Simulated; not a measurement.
# C₄H₃F₅O₂: one molecule under many settings

How do the results and run time of C₄H₃F₅O₂ respond when the settings are drawn wide?

Computed with an electronic-structure code, Gaussian basis. Level: the settings change from run to run.

## Step 1: The geometry

The structure was relaxed beforehand with PBE0-D4 in a triple-zeta def2 set.

14 atoms, charge 0, spin multiplicity 1.

Atoms are counted from 1 here; the program's logs count them from 0.

Bond lengths: C1–O2 1.431 Å, C1–H12 1.086 Å, C1–H13 1.090 Å, C1–H14 1.090 Å, O2–C3 1.320 Å, C3–O4 1.193 Å, C3–C5 1.545 Å, C5–F6 1.343 Å, C5–F7 1.335 Å, C5–C8 1.549 Å, C8–F9 1.325 Å, C8–F10 1.329 Å, C8–F11 1.327 Å. Angles: O2–C1–H12 105.6°, O2–C1–H13 110.1°, O2–C1–H14 110.1°, H12–C1–H13 110.8°, H12–C1–H14 110.8°, H13–C1–H14 109.3°, C1–O2–C3 115.2°, O2–C3–O4 127.0°, O2–C3–C5 110.4°, O4–C3–C5 122.6°, C3–C5–F6 110.6°, C3–C5–F7 108.8°, C3–C5–C8 112.7°, F6–C5–F7 108.9°, F6–C5–C8 108.0°, F7–C5–C8 107.7°, C5–C8–F9 110.0°, C5–C8–F10 109.7° and more.

## Step 2: PBEsol/STO-3G

Set apart from the defaults: atoms shaken by 0.03 Å, a point charge of 0.50 e beside it.

in.yaml

```yaml
crystal:
  periodic: [false, false, false]
  atoms:
    - {symbol: C, position_ang: [0.366968, -2.443462, 0.308528]}
    - {symbol: O, position_ang: [-0.312857, -1.154639, 0.099534]}
    - {symbol: C, position_ang: [0.307933, -0.248281, -0.619129]}
    - {symbol: O, position_ang: [1.394261, -0.364086, -1.098672]}
    - {symbol: C, position_ang: [-0.455393, 1.040081, -0.700705]}
    - {symbol: F, position_ang: [-1.775709, 0.818428, -0.820312]}
    - {symbol: F, position_ang: [-0.023695, 1.754784, -1.705888]}
    - {symbol: C, position_ang: [-0.336169, 1.942259, 0.561530]}
    - {symbol: F, position_ang: [-0.968424, 3.119974, 0.395643]}
    - {symbol: F, position_ang: [0.978964, 2.206044, 0.840739]}
    - {symbol: F, position_ang: [-0.916402, 1.312176, 1.642709]}
    - {symbol: H, position_ang: [-0.233587, -3.013742, 0.971674]}
    - {symbol: H, position_ang: [1.376882, -2.188282, 0.766414]}
    - {symbol: H, position_ang: [0.548545, -2.907165, -0.616816]}
basis:
  gaussian: {orbitals: STO-3G, point_charges: [{charge: 0.50, position_ang: [5.869, 0.171, -0.129]}]}
hamiltonian: {xc: {name: PBEsol}}
```

Launch:

```console
$ dft run in.yaml --threads 4 --pin off --events-out ev --progress --plain --max-ram 63488MiB --backend cpu
```

What it wrote:

```text
Functional definition: PBEsol
  name "PBEsol"
  cite "Perdew et al., Phys. Rev. Lett. 100, 136406 (2008) doi:10.1103/PhysRevLett.100.136406"
  cite "Perdew, Burke & Ernzerhof, Phys. Rev. Lett. 77, 3865 (1996) doi:10.1103/PhysRevLett.77.3865"
  parent pbesol
  exchange = pbesol_x
  correlation = pbesol_c
861 factors; integrals over basis functions are off by at most 3.9e-5 eV
mean field evaluation 1: about -21471.5711 eV, gradient 4.1e1 eV
mean field evaluation 2: about -21440.9470 eV, gradient 1.2e2 eV
mean field evaluation 4: about -21476.4204 eV, gradient 7.5e0 eV
mean field evaluation 8: about -21476.3794 eV, gradient 3.6e-1 eV
mean field evaluation 16: about -21476.3798 eV, gradient 7.7e-5 eV
mean field -21476.37984403 eV, -789.2424020552 hartree, gradient 2.6e-5 eV, S^2 0.000000; 0 other end points of the search recorded, 0 dependent functions left out
reference -21476.37986226 eV, -789.2424027248 hartree; 44, 44 occupied and 14, 14 virtual orbitals, 861 factors
Total energy: -21476.37986226 eV, -789.2424027248 hartree
```

Wall time 0.76 s (4 threads of AMD EPYC 7R13, shared host).

## Step 3: B3LYP5/6-31G

in.yaml

```yaml
crystal:
  periodic: [false, false, false]
  atoms:
    - {symbol: C, position_ang: [0.402216, -2.373342, 0.319076]}
    - {symbol: O, position_ang: [-0.278705, -1.126671, 0.149939]}
    - {symbol: C, position_ang: [0.346807, -0.241612, -0.602724]}
    - {symbol: O, position_ang: [1.398884, -0.378581, -1.148094]}
    - {symbol: C, position_ang: [-0.472216, 1.065642, -0.689405]}
    - {symbol: F, position_ang: [-1.773765, 0.796637, -0.885758]}
    - {symbol: F, position_ang: [-0.021089, 1.788407, -1.717012]}
    - {symbol: C, position_ang: [-0.350377, 1.933947, 0.587110]}
    - {symbol: F, position_ang: [-0.968116, 3.092489, 0.408400]}
    - {symbol: F, position_ang: [0.931869, 2.165560, 0.851182]}
    - {symbol: F, position_ang: [-0.894349, 1.316967, 1.628599]}
    - {symbol: H, position_ang: [-0.235691, -2.969550, 0.965655]}
    - {symbol: H, position_ang: [1.376675, -2.209375, 0.779726]}
    - {symbol: H, position_ang: [0.537839, -2.860521, -0.646692]}
basis:
  gaussian: {orbitals: 6-31G}
hamiltonian: {xc: {name: B3LYP5}}
```

The command is unchanged.

What it wrote (excerpt; [...] marks lines left out):

```text
Functional definition: B3LYP5
  name "B3LYP5"
  cite "Stephens, Devlin, Chabalowski & Frisch, J. Phys. Chem. 98, 11623 (1994) doi:10.1021/j100096a001"
  cite "Becke, Phys. Rev. A 38, 3098 (1988) doi:10.1103/PhysRevA.38.3098"
  cite "Lee, Yang & Parr, Phys. Rev. B 37, 785 (1988) doi:10.1103/PhysRevB.37.785"
  cite "Vosko, Wilk & Nusair, Can. J. Phys. 58, 1200 (1980) doi:10.1139/p80-159"
[...]
1129 factors; integrals over basis functions are off by at most 1.9e-4 eV
[...]
mean field -21859.01564090 eV, -803.3040082302 hartree, gradient 5.2e-5 eV, S^2 0.000000; 0 other end points of the search recorded, 0 dependent functions left out
reference -21859.01581740 eV, -803.3040147164 hartree; 44, 44 occupied and 61, 61 virtual orbitals, 1129 factors
Total energy: -21859.01581740 eV, -803.3040147164 hartree
```

It took 1.6 s on 4 threads of AMD EPYC 7R13, shared host.

## Step 4: RPBE/pcseg-2

Options: D3(BJ) dispersion, high accuracy, the search for lower states set to light.

Edit in.yaml of step 3 so:

```diff
@@ -18,3 +18,5 @@
 basis:
-  gaussian: {orbitals: 6-31G}
-hamiltonian: {xc: {name: B3LYP5}}
+  gaussian: {orbitals: pcseg-2}
+hamiltonian: {xc: {name: RPBE}, dispersion: d3bj}
+accuracy: high
+scf: {lower_state_search: light}
```

Launch:

```console
$ dft run in.yaml --threads 4 --pin off --events-out ev --progress --plain --max-ram 63488MiB --backend cuda --devices 0, --max-vram 37GiB
```

What it wrote:

```text
Functional definition: RPBE
  name "RPBE"
  cite "Hammer, Hansen & Nørskov, Phys. Rev. B 59, 7413 (1999) doi:10.1103/PhysRevB.59.7413"
  cite "Perdew, Burke & Ernzerhof, Phys. Rev. Lett. 77, 3865 (1996) doi:10.1103/PhysRevLett.77.3865"
  parameter kappa = 0.804
  parameter beta = 0.06672455060314922
  exchange = rpbe_x(kappa = kappa, mu = beta*pi^2/3)
  correlation = pbe_c(beta = beta)
6929 factors; integrals over basis functions are off by at most 8.0e-8 eV
mean field evaluation 1: about -21872.7276 eV, gradient 7.6e1 eV
mean field evaluation 2: about -21853.1182 eV, gradient 1.3e2 eV
mean field evaluation 4: about -21882.1354 eV, gradient 1.2e1 eV
mean field evaluation 8: about -21882.3744 eV, gradient 4.4e-1 eV
mean field evaluation 16: about -21882.3747 eV, gradient 1.5e-4 eV
mean field -21882.37470885 eV, -804.1624381438 hartree, gradient 2.7e-8 eV, S^2 0.000000; 0 other end points of the search recorded, 0 dependent functions left out
reference -21882.37471333 eV, -804.1624383085 hartree; 44, 44 occupied and 328, 328 virtual orbitals, 6929 factors
Total energy: -21883.74888971 eV, -804.2129383591 hartree
```

Run time: 7.5 s. Hardware: 1 × H100 (card shared with other runs) with 4 threads of AMD EPYC 7R13, shared host; peak host memory 1.6 GiB.

## Step 5: rPW86-PBE/ANO-RCC-VTZP

Edit in.yaml of step 4 so:

```diff
@@ -18,5 +18,4 @@
 basis:
-  gaussian: {orbitals: pcseg-2}
-hamiltonian: {xc: {name: RPBE}, dispersion: d3bj}
-accuracy: high
-scf: {lower_state_search: light}
+  gaussian: {orbitals: ANO-RCC-VTZP}
+hamiltonian: {xc: {name: rPW86-PBE}}
+output: {forces: true}
```

Launched as before.

What it wrote (excerpt; [...] marks lines left out):

```text
Functional definition: rPW86-PBE
  name "rPW86-PBE"
  cite "Murray, Lee & Langreth, J. Chem. Theory Comput. 5, 2754 (2009) doi:10.1021/ct900365q"
  cite "Perdew, Burke & Ernzerhof, Phys. Rev. Lett. 77, 3865 (1996) doi:10.1103/PhysRevLett.77.3865"
  parent pbe
[...]
2510 factors; their error is unknown
[...]
mean field -21940.14992298 eV, -806.2856381018 hartree, gradient 2.1e-5 eV, S^2 0.000000; 0 other end points of the search recorded, 0 dependent functions left out
[...]
reference -21940.15011394 eV, -806.2856451193 hartree; 44, 44 occupied and 328, 328 virtual orbitals, 2510 factors
Total energy: -21940.15011394 eV, -806.2856451193 hartree
Relativity: scalar
Atom 0 at     0.402216    -2.373342     0.319076 Å, force     0.280303    -0.680697     0.138682 eV/Å
Atom 1 at    -0.278705    -1.126671     0.149939 Å, force    -0.847283    -0.077209     0.510574 eV/Å
[...]
Atom 4 at    -0.472216     1.065642    -0.689405 Å, force     0.444203    -0.302413     0.635703 eV/Å
Atom 5 at    -1.773765     0.796637    -0.885758 Å, force    -1.270119    -0.257322    -0.209677 eV/Å
Atom 6 at    -0.021089     1.788407    -1.717012 Å, force     0.436206     0.672323    -0.996587 eV/Å
Atom 7 at    -0.350377     1.933947     0.587110 Å, force    -0.065180    -0.402788    -0.597512 eV/Å
Atom 8 at    -0.968116     3.092489     0.408400 Å, force    -0.634315     1.190065    -0.175321 eV/Å
Atom 9 at     0.931869     2.165560     0.851182 Å, force     1.311170     0.246304     0.272260 eV/Å
Atom 10 at    -0.894349     1.316967     1.628599 Å, force    -0.562331    -0.621102     1.071197 eV/Å
Atom 11 at    -0.235691    -2.969550     0.965655 Å, force    -0.036584    -0.057855     0.046804 eV/Å
Atom 12 at     1.376675    -2.209375     0.779726 Å, force     0.085496    -0.012342     0.037947 eV/Å
Atom 13 at     0.537839    -2.860521    -0.646692 Å, force     0.021956    -0.061845    -0.066295 eV/Å
Dipole moment:    -0.059490    -0.568970     0.268083 e Å
```

Run time: 6 s. Hardware: 1 × H100 (card shared with other runs) with 4 threads of AMD EPYC 7R13, shared host; peak host memory 1.3 GiB.

Largest force 1.424 eV/Å, dipole 3.03 D.

## Step 6: rPW86-PBE/pcseg-2

Set apart from the defaults: D4 dispersion.

Edit in.yaml of step 5 so:

```diff
@@ -18,4 +18,3 @@
 basis:
-  gaussian: {orbitals: ANO-RCC-VTZP}
-hamiltonian: {xc: {name: rPW86-PBE}}
-output: {forces: true}
+  gaussian: {orbitals: pcseg-2}
+hamiltonian: {xc: {name: rPW86-PBE}, dispersion: d4}
```

Same command.

What it wrote:

```text
Functional definition: rPW86-PBE
  name "rPW86-PBE"
  cite "Murray, Lee & Langreth, J. Chem. Theory Comput. 5, 2754 (2009) doi:10.1021/ct900365q"
  cite "Perdew, Burke & Ernzerhof, Phys. Rev. Lett. 77, 3865 (1996) doi:10.1103/PhysRevLett.77.3865"
  parent pbe
  exchange = rpw86_x
  correlation = pbe_c
1879 factors; their error is unknown
mean field evaluation 1: about -21911.1815 eV, gradient 8.4e1 eV
mean field evaluation 2: about -21886.9433 eV, gradient 1.4e2 eV
mean field evaluation 4: about -21922.3496 eV, gradient 1.4e1 eV
mean field evaluation 8: about -21922.6725 eV, gradient 1.5e-1 eV
mean field evaluation 16: about -21922.5499 eV, gradient 2.0e-3 eV
mean field -21922.54985128 eV, -805.6388473966 hartree, gradient 1.6e-5 eV, S^2 0.000000; 0 other end points of the search recorded, 0 dependent functions left out
reference -21922.54996929 eV, -805.6388517332 hartree; 44, 44 occupied and 328, 328 virtual orbitals, 1879 factors
Total energy: -21922.92755992 eV, -805.6527279330 hartree
```

Wall time 2.1 s (1 × H100 (card shared with other runs) with 4 threads of AMD EPYC 7R13, shared host).

## Step 7: BHLYP/def2-TZVP

This run has charge -1, multiplicity 2, restricted open-shell orbitals, relativity set to none.

Edit in.yaml of step 6 so:

```diff
@@ -18,3 +18,5 @@
 basis:
-  gaussian: {orbitals: pcseg-2}
-hamiltonian: {xc: {name: rPW86-PBE}, dispersion: d4}
+  gaussian: {orbitals: def2-TZVP}
+total_charge: -1
+magnetization: {spin_polarized: false, initial_magnetization: 1}
+hamiltonian: {xc: {name: BHLYP}, pseudopotentials: {relativity: none}}
```

Same command.

What it wrote:

```text
Functional definition: BHLYP
  name "BHLYP"
  cite "Becke, J. Chem. Phys. 98, 1372 (1993) doi:10.1063/1.464304"
  cite "Becke, Phys. Rev. A 38, 3098 (1988) doi:10.1103/PhysRevA.38.3098"
  cite "Lee, Yang & Parr, Phys. Rev. B 37, 785 (1988) doi:10.1103/PhysRevB.37.785"
  parameter a = 0.5
  exchange = (1 - a)*b88_x + a*exact_x
  correlation = lyp_c
2245 factors; their error is unknown
mean field evaluation 1: about -21866.6508 eV, gradient 6.2e1 eV
mean field evaluation 2: about -21857.2613 eV, gradient 9.0e1 eV
mean field evaluation 4: about -21873.6490 eV, gradient 5.5e0 eV
mean field evaluation 8: about -21873.7036 eV, gradient 1.8e-1 eV
mean field evaluation 16: about -21873.8570 eV, gradient 1.1e-3 eV
mean field -21873.85704979 eV, -803.8494199469 hartree, gradient 2.0e-5 eV, S^2 0.750000; 0 other end points of the search recorded, 0 dependent functions left out
reference -21873.85723879 eV, -803.8494268927 hartree; 45, 44 occupied and 314, 315 virtual orbitals, 2245 factors
Total energy: -21873.85723879 eV, -803.8494268927 hartree
```

It took 2.6 s on 1 × H100 (card shared with other runs) with 4 threads of AMD EPYC 7R13, shared host.

[end of part 1 of 2]
